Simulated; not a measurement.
# TiIN: a trial structure relaxed

Aim: relax TiIN from this start, structure reported for this formula (Pmmn, No. 59), and see where it ends.

Method: DFT PBE, scalar-relativistic, plane waves, PAW.

## Step 1: The structure to begin with

Symmetry: Pmmn, No. 59, orthorhombic system. Conventional cell: a = 3.515 Å, b = 3.941 Å, c = 8.955 Å, α = 90.00°, β = 90.00°, γ = 90.00°. Around Ti (site symmetry mm2) lie 4 N at 2.01 to 2.02 Å and 2 I at 2.74 Å. I (site symmetry mm2) is surrounded by 2 Ti at 2.74 Å. N (site symmetry mm2) has 4 Ti at 2.01 to 2.02 Å in its first shell of neighbours.

Structure file:

```
Ti I N
1.0
     3.51500    0.00000    0.00000
     0.00000    3.94100    0.00000
     0.00000    0.00000    8.95500
Ti I N
2 2 2
Direct
  0.00000 0.50000 0.08000
  0.50000 0.00000 0.92000
  0.50000 0.50000 0.31500
  0.00000 0.00000 0.68500
  0.50000 0.50000 0.97000
  0.00000 0.00000 0.03000
```

## Step 2: A first look at the start

input.yaml reads:

```yaml
crystal:
  lattice:
    - [3.515, 0.0, 0.0]
    - [0.0, 3.941, 0.0]
    - [0.0, 0.0, 8.955]
  atoms:
    - { symbol: Ti, position: [0.0, 0.5, 0.08], spin: 1.0 }
    - { symbol: Ti, position: [0.5, 0.0, 0.92], spin: 1.0 }
    - { symbol: I, position: [0.5, 0.5, 0.315] }
    - { symbol: I, position: [0.0, 0.0, 0.685] }
    - { symbol: "N", position: [0.5, 0.5, 0.97] }
    - { symbol: "N", position: [0.0, 0.0, 0.03] }
basis:
  ecutwfc: 420
kpoints:
  mp_grid: { grid: [6, 4, 2] }
hamiltonian:
  xc: pbe
scf:
  occupations: { method: gaussian, width: 0.1 }
  lower_state_search: "off"
output:
  forces: true
  stress: true
  eigenvalues: true
  populations: true
magnetization:
  spin_polarized: true
```

Command:

```
> dft run input.yaml --threads 1 --pin off --max-ram 2560MiB --backend cpu --events-out ev --progress --plain --runs-dir out
```

Output (excerpt; [...] marks lines left out):

```text
Warning: RAYON_NUM_THREADS=1 ignored (pool sized by the plan → 1); use --threads N
[...]
Pseudopotentials: kind: paw
Pseudopotential: Ti, paw, valence charge 12, recommended cutoff 420 eV (normal), Ti.paw
Pseudopotential: I, paw, valence charge 17, recommended cutoff 420 eV (normal), I.paw
Pseudopotential: N, paw, valence charge 5, recommended cutoff 420 eV (normal), N.paw
Functional definition: PBE
[...]
Crystal: 6 atoms, lattice volume = 124.050 Å³
Basis set: ecut = 420 eV, 2427 PW (Γ), exchange–correlation on 48×54×120 points (8 copies of the dense FFT grid, shifted against one another)
Bands: 42, of which v1, the nominal top of the filled ones, is band 34 counted from 1 (33 counted from 0)
Symmetry: 8 space group operations
Space group: Pmmn (ITA 59), of the structure as read, at distance tolerance 5.0e-5 Å
[...]
WARN: the starting moments were not kept: the SCF closed with an absolute magnetisation of 4.7e-6 μB, where they sum to 2 μB in size (2 sites). That is at most 0.1 of that sum. Measured as dr2_m measures the in/out step, that magnetisation stands 2.1e-12 eV from none, at or under the [...]
--- Forces (eV/Å), atoms counted from 1 ---
  atom   1  Ti     0.00000000    -0.00000000    -0.79153760
  atom   2  Ti    -0.00000000     0.00000000     0.79153760
  atom   3  I     -0.00000000    -0.00000000     0.81555951
  atom   4  I      0.00000000     0.00000000    -0.81555951
  atom   5  N      0.00000000     0.00000000    -0.49189094
  atom   6  N     -0.00000000    -0.00000000     0.49189094
[...]
--- Stress (GPa, compression-positive) ---
        4.370360       0.000000      -0.000000
        0.000000       1.158196       0.000000
       -0.000000       0.000000       6.148458
  P = ⅓ Tr σ = 3.8923 GPa (38.923 kbar)
--- Band table (eV; the first three rows and the last of 48) ---
[...]
--- Löwdin populations: 6 sites ---
  site symbol       q [e]    m [muB]
     0     Ti     11.0433    -0.0000
     1     Ti     11.0433    -0.0000
     2      I     17.1148     0.0000
     3      I     17.1148     0.0000
     4      N      5.7411    -0.0000
     5      N      5.7411    -0.0000
  spilling = 0.002965 (of n_electrons = 68.000000)
```

Run time: 23 s. Hardware: 1 thread of Oxide Virtual Turin-like (Zen 5), shared host; peak memory 0.53 GiB.

Site by site:

| atom | Löwdin electrons |
| --- | --- |
| Ti1 | 11.04 |
| Ti2 | 11.04 |
| I3 | 17.11 |
| I4 | 17.11 |
| N5 | 5.74 |
| N6 | 5.74 |

The Löwdin counts miss 0.20 of the 68 electrons, which the atomic orbitals do not span, so they are no charges.

Read-out: pressure 3.9 GPa, largest force 0.82 eV/Å, gap on this mesh 0.08 eV. With stress or forces this large, a rough relaxation on a coarse mesh goes ahead of the careful one.

[end of part 1 of 3]
